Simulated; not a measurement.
# H2Br (doublet): the correlation ladder at distance Br1–H2 along a hydrogen transfer = 1.512 Å, cc-pVDZ

Aim: climb from Hartree-Fock through coupled cluster and multireference methods for H2Br (doublet) at one geometry and basis, and see what each rung misses.

Computed with an electronic-structure code, Gaussian basis. Level: cc-pVDZ, core rule «outside noble gas», up to 14 orbitals frozen.

The runs, in order: UHF; CCSD(T) on ROHF; CCSD(T) on UHF; BCCD(T) on ROHF; CISD; CCSDT(Q) on ROHF; CCSDT(Q) on UHF; CISDTQ; CCSDTQ on ROHF; CCSDTQ on UHF; CASSCF and MRCISD+Q, 3 electrons in 3 orbitals; CASSCF and NEVPT2, 3 electrons in 3 orbitals; CASSCF and MRCISD+Q, 9 electrons in 6 orbitals; CASSCF and NEVPT2, 9 electrons in 6 orbitals; Full CI.

1 further run of the same task is left out (for a known fault of the program).

## (1) The geometry

The geometry derives from fragments relaxed apart (PBE0/def2-TZVP) and kept rigid, so it is no stationary point. A hydrogen atom is moved between rigid fragments. No spin-orbit coupling is included. The filled d shell of Br may be among the frozen orbitals whatever the setting's name suggests; the logs give the count.

3 atoms, charge 0, spin multiplicity 2.

Atoms are counted from 1 here; the program's logs count them from 0.

Bond lengths: Br1–H2 1.512 Å.

In the tables R marks a restricted open-shell determinant and U an unrestricted one; 'pair' is the active space of 3 electrons in 3 orbitals; 'valence' is the active space of 9 electrons in 6 orbitals; energies count from the table's Hartree-Fock row.

## (2) UHF

in.yaml reads:

```yaml
crystal:
  periodic: [false, false, false]
  atoms:
    - {symbol: Br, position_ang: [0.000000, 0.000000, -1.438333]}
    - {symbol: H, position_ang: [0.000000, 0.000000, 0.073667]}
    - {symbol: H, position_ang: [0.000000, 0.000000, 1.364667]}
basis:
  gaussian: {orbitals: cc-pVDZ}
magnetization: {spin_polarized: true, initial_magnetization: 1}
hamiltonian: {xc: hf}
output: {orbitals: {seedname: orbitals}}
```

Started as:

```console
> dft run in.yaml --threads 1 --pin off --events-out ev --progress --plain --max-ram 4096MiB --backend cpu
```

The program printed:

```text
Functional definition: HF
  name "HF"
  cite "Fock, Z. Phys. 61, 126 (1930) doi:10.1007/BF01340294"
  parent pbe
  exchange = exact_x
  correlation = 0
405 factors; integrals over basis functions are off by at most 1.2e-3 eV
mean field evaluation 1: about -70026.3685 eV, gradient 8.2e0 eV
mean field evaluation 2: about -70026.3695 eV, gradient 8.2e0 eV
mean field evaluation 4: about -70027.2696 eV, gradient 1.7e0 eV
mean field evaluation 8: about -70027.3273 eV, gradient 1.1e-1 eV
mean field -70027.32771119 eV, -2573.4568271585 hartree, gradient 1.3e-5 eV, S^2 0.770762; 0 other end points of the search recorded, 0 dependent functions left out
reference -70027.32771119 eV, -2573.4568271585 hartree; 19, 18 occupied and 18, 19 virtual orbitals, 405 factors
Total energy: -70027.32771119 eV, -2573.4568271585 hartree
```

Run time: 0.43 s. Hardware: 1 thread of AMD EPYC 7R13, shared host.

From the report: ⟨S²⟩ of the determinant 0.771 (pure doublet: 0.75).

## (3) CCSD(T) on ROHF

in.yaml: that of step 2 with these lines changed.

```diff
@@ -8,4 +8,3 @@
   gaussian: {orbitals: cc-pVDZ}
-magnetization: {spin_polarized: true, initial_magnetization: 1}
-hamiltonian: {xc: hf}
-output: {orbitals: {seedname: orbitals}}
+magnetization: {spin_polarized: false, initial_magnetization: 1}
+correlation: {method: ccsd_t, electrons: outside_noble_gas}
```

Launched as before.

The program printed:

```text
Functional definition: HF
  name "HF"
  cite "Fock, Z. Phys. 61, 126 (1930) doi:10.1007/BF01340294"
  parent pbe
  exchange = exact_x
  correlation = 0
405 factors; integrals over basis functions are off by at most 1.2e-3 eV
mean field evaluation 1: about -70026.3667 eV, gradient 9.6e0 eV
mean field evaluation 2: about -70026.3675 eV, gradient 9.6e0 eV
mean field evaluation 4: about -70027.1871 eV, gradient 1.8e0 eV
mean field evaluation 8: about -70027.2412 eV, gradient 7.0e-2 eV
mean field evaluation 16: about -70027.2386 eV, gradient 4.2e-1 eV
mean field evaluation 32: about -70024.2342 eV, gradient 6.2e-1 eV
mean field -70027.24121951 eV, -2573.4536486479 hartree, gradient 1.4e-6 eV, S^2 0.750000; 1 other end points of the search recorded, 0 dependent functions left out
determinant -70027.24121951 eV, -2573.4536486479 hartree, with singles and doubles -70031.33140058 eV, -2573.6039600299 hartree
determinant -70024.23678119 eV, -2573.3432375762 hartree, with singles and doubles -70028.55089975 eV, -2573.5017785092 hartree
14 core orbitals not correlated: weight in the atoms' cores, before any rotation towards them, 1.000 or more for the frozen orbitals, at most 0.000 for the correlated occupied ones
reference -70027.24121951 eV, -2573.4536486479 hartree; 5, 4 occupied and 18, 19 virtual orbitals, 405 factors
second order -3.57739982 eV of doubles, -0.03311967 eV of singles
cycle   1  -4.09030355 eV  change   -1.2e-4 eV  update   4.6e-4
cycle   2  -4.09045125 eV  change   -1.5e-4 eV  update   2.8e-4
cycle   3  -4.09049194 eV  change   -4.1e-5 eV  update   1.0e-4
cycle   4  -4.09054239 eV  change   -5.0e-5 eV  update   5.7e-5
cycle   5  -4.09061565 eV  change   -7.3e-5 eV  update   2.1e-5
cycle   6  -4.09062638 eV  change   -1.1e-5 eV  update   6.3e-6
perturbative correction -0.06697401 eV, -0.0024612496 hartree
Total energy: -70031.39881990 eV, -2573.6064376443 hartree
```

Wall time 1.1 s (1 thread of AMD EPYC 7R13, shared host).

From the report: correlation -4.1576 eV; T1 0.023; largest double amplitude 0.07.

## (4) CCSD(T) on UHF

in.yaml: that of step 3 with these lines changed.

```diff
@@ -8,3 +8,3 @@
   gaussian: {orbitals: cc-pVDZ}
-magnetization: {spin_polarized: false, initial_magnetization: 1}
+magnetization: {spin_polarized: true, initial_magnetization: 1}
 correlation: {method: ccsd_t, electrons: outside_noble_gas}
```

The command is unchanged.

The program printed:

```text
Functional definition: HF
  name "HF"
  cite "Fock, Z. Phys. 61, 126 (1930) doi:10.1007/BF01340294"
  parent pbe
  exchange = exact_x
  correlation = 0
405 factors; integrals over basis functions are off by at most 1.2e-3 eV
mean field evaluation 1: about -70026.3685 eV, gradient 8.2e0 eV
mean field evaluation 2: about -70026.3695 eV, gradient 8.2e0 eV
mean field evaluation 4: about -70027.2696 eV, gradient 1.7e0 eV
mean field evaluation 8: about -70027.3273 eV, gradient 1.1e-1 eV
mean field evaluation 16: about -70027.3234 eV, gradient 3.9e-1 eV
mean field evaluation 32: about -70024.3446 eV, gradient 2.2e-3 eV
mean field evaluation 64: about -70024.3446 eV, gradient 3.9e-4 eV
mean field -70027.32771119 eV, -2573.4568271585 hartree, gradient 2.3e-6 eV, S^2 0.770762; 1 other end points of the search recorded, 0 dependent functions left out
determinant -70027.32771119 eV, -2573.4568271585 hartree, with singles and doubles -70031.33379069 eV, -2573.6040478650 hartree
determinant -70024.34458526 eV, -2573.3471993029 hartree, with singles and doubles -70028.55504027 eV, -2573.5019306705 hartree
14 core orbitals not correlated: weight in the atoms' cores, before any rotation towards them, 1.000 or more for the frozen orbitals, at most 0.000 for the correlated occupied ones
reference -70027.32771119 eV, -2573.4568271585 hartree; 5, 4 occupied and 18, 19 virtual orbitals, 405 factors
second order -3.53089512 eV of doubles, -0.00000000 eV of singles
cycle   1  -4.00628694 eV  change   -2.1e-4 eV  update   6.9e-4
cycle   2  -4.00655082 eV  change   -2.6e-4 eV  update   4.8e-4
cycle   3  -4.00657738 eV  change   -2.7e-5 eV  update   1.3e-4
cycle   4  -4.00661180 eV  change   -3.4e-5 eV  update   6.7e-5
cycle   5  -4.00669426 eV  change   -8.2e-5 eV  update   1.9e-5
cycle   6  -4.00670358 eV  change   -9.3e-6 eV  update   4.2e-6
perturbative correction -0.06498136 eV, -0.0023880211 hartree
Total energy: -70031.39939613 eV, -2573.6064588203 hartree
```

Wall time 1.2 s (1 thread of AMD EPYC 7R13, shared host).

From the report: ⟨S²⟩ of the determinant 0.771 (pure doublet: 0.75); correlation -4.0717 eV; T1 0.012; largest double amplitude 0.07.

## (5) BCCD(T) on ROHF

in.yaml: that of step 4 with these lines changed.

```diff
@@ -8,3 +8,3 @@
   gaussian: {orbitals: cc-pVDZ}
-magnetization: {spin_polarized: true, initial_magnetization: 1}
-correlation: {method: ccsd_t, electrons: outside_noble_gas}
+magnetization: {spin_polarized: false, initial_magnetization: 1}
+correlation: {method: bccd_t, electrons: outside_noble_gas}
```

Same command.

The program printed:

```text
Functional definition: HF
  name "HF"
  cite "Fock, Z. Phys. 61, 126 (1930) doi:10.1007/BF01340294"
  parent pbe
  exchange = exact_x
  correlation = 0
405 factors; integrals over basis functions are off by at most 1.2e-3 eV
mean field evaluation 1: about -70026.3667 eV, gradient 9.6e0 eV
mean field evaluation 2: about -70026.3675 eV, gradient 9.6e0 eV
mean field evaluation 4: about -70027.1871 eV, gradient 1.8e0 eV
mean field evaluation 8: about -70027.2412 eV, gradient 7.0e-2 eV
mean field evaluation 16: about -70027.2386 eV, gradient 4.2e-1 eV
mean field evaluation 32: about -70024.2342 eV, gradient 6.2e-1 eV
mean field -70027.24121951 eV, -2573.4536486479 hartree, gradient 1.4e-6 eV, S^2 0.750000; 1 other end points of the search recorded, 0 dependent functions left out
determinant -70027.24121951 eV, -2573.4536486479 hartree, with singles and doubles -70031.33140058 eV, -2573.6039600299 hartree
determinant -70024.23678119 eV, -2573.3432375762 hartree, with singles and doubles -70028.55089975 eV, -2573.5017785092 hartree
14 core orbitals not correlated: weight in the atoms' cores, before any rotation towards them, 1.000 or more for the frozen orbitals, at most 0.000 for the correlated occupied ones
reference -70027.24121951 eV, -2573.4536486479 hartree; 5, 4 occupied and 18, 19 virtual orbitals, 405 factors
second order -3.57739982 eV of doubles, -0.03311967 eV of singles
cycle   1  -4.09354806 eV  change   -3.4e-3 eV  update   5.9e-3
cycle   2  -4.09175912 eV  change    1.8e-3 eV  update   2.7e-3
cycle   3  -4.09081483 eV  change    9.4e-4 eV  update   1.5e-3
cycle   4  -4.09084346 eV  change   -2.9e-5 eV  update   5.1e-4
cycle   5  -4.09107482 eV  change   -2.3e-4 eV  update   1.8e-4
cycle   6  -4.09114249 eV  change   -6.8e-5 eV  update   8.6e-5
cycle   7  -4.09118740 eV  change   -4.5e-5 eV  update   3.3e-5
cycle   8  -4.09119629 eV  change   -8.9e-6 eV  update   9.8e-6
perturbative correction -0.06672549 eV, -0.0024521165 hartree
Total energy: -70031.39914128 eV, -2573.6064494549 hartree
```

Wall time 1.5 s (1 thread of AMD EPYC 7R13, shared host).

From the report: correlation -4.1579 eV; largest double amplitude 0.07.

## (6) CISD

in.yaml: that of step 5 with these lines changed.

```diff
@@ -9,2 +9,2 @@
 magnetization: {spin_polarized: false, initial_magnetization: 1}
-correlation: {method: bccd_t, electrons: outside_noble_gas}
+correlation: {active_space: {ras: {orbitals: [4, 1, 18], electrons: 9, max_holes: 2, max_particles: 2}, fixed_orbitals: true}}
```

The command is unchanged.

The program printed:

```text
Functional definition: HF
  name "HF"
  cite "Fock, Z. Phys. 61, 126 (1930) doi:10.1007/BF01340294"
  parent pbe
  exchange = exact_x
  correlation = 0
405 factors; integrals over basis functions are off by at most 1.2e-3 eV
mean field evaluation 1: about -70026.3667 eV, gradient 9.6e0 eV
mean field evaluation 2: about -70026.3675 eV, gradient 9.6e0 eV
mean field evaluation 4: about -70027.1871 eV, gradient 1.8e0 eV
mean field evaluation 8: about -70027.2412 eV, gradient 7.0e-2 eV
mean field -70027.24121951 eV, -2573.4536486479 hartree, gradient 1.4e-6 eV, S^2 0.750000; 0 other end points of the search recorded, 0 dependent functions left out
reference -70027.24121951 eV, -2573.4536486479 hartree; 19, 18 occupied and 18, 19 virtual orbitals, 405 factors
state -70031.15230588 eV, -2573.5973784210 hartree
Total energy: -70031.15230588 eV, -2573.5973784210 hartree
```

Run time: 1 s. Hardware: 1 thread of AMD EPYC 7R13, shared host.

From the report: 3,800 determinants.

## (7) CCSDT(Q) on ROHF

in.yaml: that of step 6 with these lines changed.

```diff
@@ -9,2 +9,2 @@
 magnetization: {spin_polarized: false, initial_magnetization: 1}
-correlation: {active_space: {ras: {orbitals: [4, 1, 18], electrons: 9, max_holes: 2, max_particles: 2}, fixed_orbitals: true}}
+correlation: {method: ccsdt_q, electrons: outside_noble_gas}
```

The command is unchanged.

The program printed:

```text
Functional definition: HF
  name "HF"
  cite "Fock, Z. Phys. 61, 126 (1930) doi:10.1007/BF01340294"
  parent pbe
  exchange = exact_x
  correlation = 0
657 factors; integrals over basis functions are off by at most 2.1e-7 eV
mean field evaluation 1: about -70026.3629 eV, gradient 9.6e0 eV
mean field evaluation 2: about -70026.3679 eV, gradient 9.6e0 eV
mean field evaluation 4: about -70027.1871 eV, gradient 1.8e0 eV
mean field evaluation 8: about -70027.2412 eV, gradient 7.1e-2 eV
mean field evaluation 16: about -70027.2353 eV, gradient 4.2e-1 eV
mean field evaluation 32: about -70024.2352 eV, gradient 6.2e-1 eV
mean field -70027.24123698 eV, -2573.4536492901 hartree, gradient 2.1e-6 eV, S^2 0.750000; 1 other end points of the search recorded, 0 dependent functions left out
determinant -70027.24123698 eV, -2573.4536492901 hartree, with singles and doubles -70031.33142218 eV, -2573.6039608239 hartree
determinant -70024.23680023 eV, -2573.3432382759 hartree, with singles and doubles -70028.55093009 eV, -2573.5017796242 hartree
14 core orbitals not correlated: weight in the atoms' cores, before any rotation towards them, 1.000 or more for the frozen orbitals, at most 0.000 for the correlated occupied ones
reference -70027.24123698 eV, -2573.4536492901 hartree; 5, 4 occupied and 18, 19 virtual orbitals, 657 factors
second order -3.57740774 eV of doubles, -0.03311974 eV of singles
cycle   1  -3.95241506 eV  change   -3.4e-1 eV  update   4.8e-2
cycle   2  -4.13826493 eV  change   -1.9e-1 eV  update   2.3e-2
cycle   3  -4.16194795 eV  change   -2.4e-2 eV  update   1.2e-2
cycle   4  -4.16192512 eV  change    2.3e-5 eV  update   6.6e-3
cycle   5  -4.16585140 eV  change   -3.9e-3 eV  update   2.8e-3
cycle   6  -4.16611027 eV  change   -2.6e-4 eV  update   1.0e-3
cycle   7  -4.16642356 eV  change   -3.1e-4 eV  update   3.6e-4
cycle   8  -4.16655428 eV  change   -1.3e-4 eV  update   1.5e-4
cycle   9  -4.16657912 eV  change   -2.5e-5 eV  update   5.5e-5
cycle  10  -4.16657867 eV  change    4.5e-7 eV  update   1.7e-5
cycle  11  -4.16658702 eV  change   -8.4e-6 eV  update   6.3e-6
cycle  12  -4.16658962 eV  change   -2.6e-6 eV  update   2.1e-6
cycle  13  -4.16659066 eV  change   -1.0e-6 eV  update   5.5e-7
cycle  14  -4.16659069 eV  change   -3.6e-8 eV  update   2.1e-7
perturbative correction -0.00688278 eV, -0.0002529374 hartree
Total energy: -70031.41471045 eV, -2573.6070216112 hartree
```

Run time: 6.5 s. Hardware: 1 thread of AMD EPYC 7R13, shared host.

From the report: correlation -4.1735 eV; T1 0.023; largest double amplitude 0.08.

## (8) CCSDT(Q) on UHF

in.yaml: that of step 7 with these lines changed.

```diff
@@ -8,3 +8,3 @@
   gaussian: {orbitals: cc-pVDZ}
-magnetization: {spin_polarized: false, initial_magnetization: 1}
+magnetization: {spin_polarized: true, initial_magnetization: 1}
 correlation: {method: ccsdt_q, electrons: outside_noble_gas}
```

Launched as before.

The program printed:

```text
Functional definition: HF
  name "HF"
  cite "Fock, Z. Phys. 61, 126 (1930) doi:10.1007/BF01340294"
  parent pbe
  exchange = exact_x
  correlation = 0
657 factors; integrals over basis functions are off by at most 2.1e-7 eV
mean field evaluation 1: about -70026.3647 eV, gradient 8.2e0 eV
mean field evaluation 2: about -70026.3700 eV, gradient 8.2e0 eV
mean field evaluation 4: about -70027.2696 eV, gradient 1.7e0 eV
mean field evaluation 8: about -70027.3274 eV, gradient 1.1e-1 eV
mean field evaluation 16: about -70027.3201 eV, gradient 3.9e-1 eV
mean field evaluation 32: about -70024.3446 eV, gradient 2.3e-3 eV
mean field evaluation 64: about -70024.3446 eV, gradient 2.2e-3 eV
mean field -70027.32772882 eV, -2573.4568278064 hartree, gradient 4.9e-6 eV, S^2 0.770762; 1 other end points of the search recorded, 0 dependent functions left out
determinant -70027.32772882 eV, -2573.4568278064 hartree, with singles and doubles -70031.33381221 eV, -2573.6040486558 hartree
determinant -70024.34460505 eV, -2573.3472000299 hartree, with singles and doubles -70028.55507059 eV, -2573.5019317847 hartree
14 core orbitals not correlated: weight in the atoms' cores, before any rotation towards them, 1.000 or more for the frozen orbitals, at most 0.000 for the correlated occupied ones
reference -70027.32772882 eV, -2573.4568278064 hartree; 5, 4 occupied and 18, 19 virtual orbitals, 657 factors
second order -3.53090263 eV of doubles, -0.00000000 eV of singles
cycle   1  -3.87470999 eV  change   -3.4e-1 eV  update   4.6e-2
cycle   2  -4.05265789 eV  change   -1.8e-1 eV  update   2.0e-2
cycle   3  -4.07485805 eV  change   -2.2e-2 eV  update   9.4e-3
cycle   4  -4.07654313 eV  change   -1.7e-3 eV  update   5.1e-3
cycle   5  -4.07904719 eV  change   -2.5e-3 eV  update   2.5e-3
cycle   6  -4.07995881 eV  change   -9.1e-4 eV  update   1.2e-3
cycle   7  -4.08039629 eV  change   -4.4e-4 eV  update   4.8e-4
cycle   8  -4.08046068 eV  change   -6.4e-5 eV  update   1.6e-4
cycle   9  -4.08043988 eV  change    2.1e-5 eV  update   5.9e-5
cycle  10  -4.08043094 eV  change    8.9e-6 eV  update   2.1e-5
cycle  11  -4.08043571 eV  change   -4.8e-6 eV  update   7.7e-6
cycle  12  -4.08043717 eV  change   -1.5e-6 eV  update   3.0e-6
cycle  13  -4.08043808 eV  change   -9.0e-7 eV  update   7.2e-7
perturbative correction -0.00672541 eV, -0.0002471544 hartree
Total energy: -70031.41489231 eV, -2573.6070282943 hartree
```

Wall time 6 s (1 thread of AMD EPYC 7R13, shared host).

From the report: ⟨S²⟩ of the determinant 0.771 (pure doublet: 0.75); correlation -4.0872 eV; T1 0.013; largest double amplitude 0.08.

## (9) CISDTQ

in.yaml: that of step 8 with these lines changed.

```diff
@@ -8,3 +8,3 @@
   gaussian: {orbitals: cc-pVDZ}
-magnetization: {spin_polarized: true, initial_magnetization: 1}
-correlation: {method: ccsdt_q, electrons: outside_noble_gas}
+magnetization: {spin_polarized: false, initial_magnetization: 1}
+correlation: {active_space: {ras: {orbitals: [4, 1, 18], electrons: 9, max_holes: 4, max_particles: 4}, fixed_orbitals: true}}
```

Started as:

```console
> dft run in.yaml --threads 2 --pin off --events-out ev --progress --plain --max-ram 24576MiB --backend cuda --devices 0, --max-vram 18GiB
```

The program printed:

```text
Functional definition: HF
  name "HF"
  cite "Fock, Z. Phys. 61, 126 (1930) doi:10.1007/BF01340294"
  parent pbe
  exchange = exact_x
  correlation = 0
405 factors; integrals over basis functions are off by at most 1.2e-3 eV
mean field evaluation 1: about -70026.3667 eV, gradient 9.6e0 eV
mean field evaluation 2: about -70026.3675 eV, gradient 9.6e0 eV
mean field evaluation 4: about -70027.1871 eV, gradient 1.8e0 eV
mean field evaluation 8: about -70027.2412 eV, gradient 7.0e-2 eV
mean field -70027.24121951 eV, -2573.4536486479 hartree, gradient 1.4e-6 eV, S^2 0.750000; 0 other end points of the search recorded, 0 dependent functions left out
reference -70027.24121951 eV, -2573.4536486479 hartree; 19, 18 occupied and 18, 19 virtual orbitals, 405 factors
state -70031.40900007 eV, -2573.6068117587 hartree
Total energy: -70031.40900007 eV, -2573.6068117587 hartree
```

Run time: 45 s. Hardware: 1 × H100 (card shared with other runs) with 2 threads of AMD EPYC 7R13, shared host; peak host memory 0.79 GiB.

From the report: 937,310 determinants.

## (10) CCSDTQ on ROHF

in.yaml: that of step 9 with these lines changed.

```diff
@@ -9,2 +9,2 @@
 magnetization: {spin_polarized: false, initial_magnetization: 1}
-correlation: {active_space: {ras: {orbitals: [4, 1, 18], electrons: 9, max_holes: 4, max_particles: 4}, fixed_orbitals: true}}
+correlation: {method: ccsdtq, electrons: outside_noble_gas}
```

Same command.

The program printed:

```text
Functional definition: HF
  name "HF"
  cite "Fock, Z. Phys. 61, 126 (1930) doi:10.1007/BF01340294"
  parent pbe
  exchange = exact_x
  correlation = 0
657 factors; integrals over basis functions are off by at most 2.1e-7 eV
mean field evaluation 1: about -70026.3629 eV, gradient 9.6e0 eV
mean field evaluation 2: about -70026.3679 eV, gradient 9.6e0 eV
mean field evaluation 4: about -70027.1869 eV, gradient 1.8e0 eV
mean field evaluation 8: about -70027.2412 eV, gradient 7.1e-2 eV
mean field evaluation 16: about -70027.2353 eV, gradient 4.2e-1 eV
mean field evaluation 32: about -70024.2352 eV, gradient 6.2e-1 eV
mean field -70027.24123698 eV, -2573.4536492901 hartree, gradient 2.1e-6 eV, S^2 0.750000; 1 other end points of the search recorded, 0 dependent functions left out
determinant -70027.24123698 eV, -2573.4536492901 hartree, with singles and doubles -70031.33142161 eV, -2573.6039608030 hartree
determinant -70024.23680023 eV, -2573.3432382759 hartree, with singles and doubles -70028.55092903 eV, -2573.5017795851 hartree
14 core orbitals not correlated: weight in the atoms' cores, before any rotation towards them, 1.000 or more for the frozen orbitals, at most 0.000 for the correlated occupied ones
reference -70027.24123698 eV, -2573.4536492901 hartree; 5, 4 occupied and 18, 19 virtual orbitals, 657 factors
second order -3.57740774 eV of doubles, -0.03311974 eV of singles
cycle   1  -3.95241604 eV  change   -3.4e-1 eV  update   4.8e-2
cycle   2  -4.14988751 eV  change   -2.0e-1 eV  update   2.3e-2
cycle   3  -4.16773211 eV  change   -1.8e-2 eV  update   1.2e-2
cycle   4  -4.16836617 eV  change   -6.3e-4 eV  update   6.8e-3
cycle   5  -4.17405530 eV  change   -5.7e-3 eV  update   3.0e-3
cycle   6  -4.17351001 eV  change    5.5e-4 eV  update   1.2e-3
cycle   7  -4.17353330 eV  change   -2.3e-5 eV  update   4.1e-4
cycle   8  -4.17377904 eV  change   -2.5e-4 eV  update   2.0e-4
cycle   9  -4.17387470 eV  change   -9.6e-5 eV  update   6.6e-5
cycle  10  -4.17384558 eV  change    2.9e-5 eV  update   2.7e-5
cycle  11  -4.17386303 eV  change   -1.7e-5 eV  update   1.2e-5
cycle  12  -4.17386601 eV  change   -3.0e-6 eV  update   3.1e-6
cycle  13  -4.17386665 eV  change   -6.4e-7 eV  update   1.4e-6
cycle  14  -4.17386686 eV  change   -2.2e-7 eV  update   5.2e-7
Total energy: -70031.41510384 eV, -2573.6070360682 hartree
```

It took 27 s on 1 × H100 (card shared with other runs) with 2 threads of AMD EPYC 7R13, shared host; peak host memory 0.84 GiB.

From the report: correlation -4.1739 eV; T1 0.023; largest double amplitude 0.08.

(Continued in part 2 of 2.)
